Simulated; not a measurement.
**Molecular dynamics of Tl$_{2}$Sb$_{2}$F$_{11}$, charge +1**

input.yaml

```yaml
accuracy: low
crystal:
  lattice:
    - [-3.922699, -2.264771, 5.242162]
    - [3.922699, -2.264771, 5.242162]
    - [0.0, 4.529543, 5.242162]
  atoms:
    - { symbol: Tl, position: [-0.03106768, -0.01866989, 0.00017996] }
    - { symbol: Sb, position: [0.23698794, 0.26915103, 0.28002659] }
    - { symbol: F, position: [0.31250134, 0.25392076, 0.51547398] }
    - { symbol: F, position: [0.14457738, 0.57078321, 0.18822279] }
    - { symbol: F, position: [0.09991066, 1.07261224, 0.47873603] }
    - { symbol: F, position: [1.18291375, 0.24234922, 0.06583322] }
    - { symbol: F, position: [0.5314626, 0.15367231, 0.12121204] }
    - { symbol: Tl, position: [0.59710454, 0.49074685, 0.46549906] }
    - { symbol: Sb, position: [0.69674214, 0.7586817, 0.77935288] }
    - { symbol: F, position: [0.64206071, 0.69425951, 0.10229704] }
    - { symbol: F, position: [0.59898815, 0.0541679, 0.77610848] }
    - { symbol: F, position: [0.76885846, 0.45738981, 0.76905897] }
    - { symbol: F, position: [0.75117338, 0.81316854, 0.47892576] }
    - { symbol: F, position: [0.4075796, 0.76819256, 0.79932594] }
    - { symbol: F, position: [-0.01831275, 0.74889389, 0.74618307] }
total_charge: 1
basis:
  ecutwfc: 420.0
kpoints:
  mp_grid: { grid: [2, 2, 2] }
hamiltonian:
  xc: pbesol
scf:
  occupations: { method: fermi_dirac, width: 0.05 }
  lower_state_search: "off"
md:
  timestep: 3.0
  n_steps: 290
  ensemble: nvt_langevin
  temperature: 800.0
  initial_velocities: maxwell_boltzmann
  seed: 165043
  friction: 0.02
```

Launched with:

```bash
$ dft run input.yaml --threads 1 --pin off --max-ram 3072MiB --backend cpu --events-out ev --progress --plain --runs-dir out
```

It goes on from the last frame of an earlier run, with new velocities.

Output, in part (step lines):

```
md step     0: t =     0.00 fs  T =   746.7 K  F+E_penalty+E_count = -44215.84858353 eV  E_kin = 1.447712 eV  (12 SCF iters)
md step     1: t =     3.00 fs  T =   713.7 K  F+E_penalty+E_count = -44215.84888155 eV  E_kin = 1.383719 eV  (9 SCF iters)
md step     2: t =     6.00 fs  T =   792.3 K  F+E_penalty+E_count = -44215.87802078 eV  E_kin = 1.536101 eV  (9 SCF iters)
md step     3: t =     9.00 fs  T =   910.9 K  F+E_penalty+E_count = -44215.92591019 eV  E_kin = 1.766231 eV  (9 SCF iters)
md step     4: t =    12.00 fs  T =   878.1 K  F+E_penalty+E_count = -44215.92011731 eV  E_kin = 1.702492 eV  (10 SCF iters)
md step     5: t =    15.00 fs  T =   805.1 K  F+E_penalty+E_count = -44215.87468356 eV  E_kin = 1.561084 eV  (8 SCF iters)
md step     6: t =    18.00 fs  T =   827.8 K  F+E_penalty+E_count = -44215.82677652 eV  E_kin = 1.604961 eV  (9 SCF iters)
md step     7: t =    21.00 fs  T =   933.5 K  F+E_penalty+E_count = -44215.80039518 eV  E_kin = 1.809945 eV  (9 SCF iters)
[... lines left out ...]
md step   289: t =   867.00 fs  T =   860.9 K  F+E_penalty+E_count = -44216.12234076 eV  E_kin = 1.669177 eV  (8 SCF iters)
md step   290: t =   870.00 fs  T =   732.9 K  F+E_penalty+E_count = -44216.08631053 eV  E_kin = 1.420987 eV  (9 SCF iters)
```

The steps, from the saved trajectory:

```tsv
time (fs)	T (K)	potential energy less start (eV)
0.0	747	0.000
27.0	950	0.051
54.0	750	-0.216
81.0	753	0.135
108.0	726	0.219
135.0	773	-0.142
162.0	1092	-0.716
189.0	1197	-0.642
216.0	1136	-0.069
243.0	892	-0.078
270.0	771	0.183
297.0	1019	0.108
324.0	1043	0.460
351.0	819	0.311
378.0	756	0.210
405.0	812	-0.044
432.0	604	0.338
459.0	1166	0.013
486.0	462	0.145
513.0	557	-0.474
540.0	691	-0.415
567.0	692	-0.385
594.0	601	-0.288
621.0	484	-0.575
648.0	594	-0.648
675.0	632	-0.401
702.0	514	-0.300
729.0	739	-0.044
756.0	806	-0.017
783.0	1162	-0.097
810.0	1311	-0.456
837.0	693	-0.063
864.0	937	-0.243
```

The run went to its last step. A run of 0.87 ps of so small a system gives no equilibrium averages. Limits of this set-up: low accuracy level, charged cell in a uniform background, uncorrected.

Mean squared displacements from the first frame to the last, about the centre of mass: Tl 0.11 Å², Sb 0.09 Å², F 0.85 Å².

Last frame:

```xyz
15
Lattice="-3.9227 -2.2648 5.2422 3.9227 -2.2648 5.2422 0.0000 4.5295 5.2422" Properties=species:S:1:pos:R:3
Tl -0.204 -0.625 -0.027
Sb -0.148 -0.307 4.218
F 0.349 0.893 5.510
F 1.406 -1.233 4.601
F 4.300 -1.610 8.001
F -4.509 -4.010 8.261
F -2.004 -0.560 4.636
Tl -0.391 -0.978 7.967
Sb 0.066 0.168 11.692
F 0.762 -3.043 7.606
F -2.983 0.928 7.384
F -1.001 1.492 10.908
F -0.554 -1.143 10.425
F 1.651 0.257 10.552
F 2.482 1.924 7.495
```

The run took 24 min on 1 thread of Intel(R) Xeon(R) Platinum 8559C (Emerald Rapids), on a shared host, peak memory 0.77 GiB.
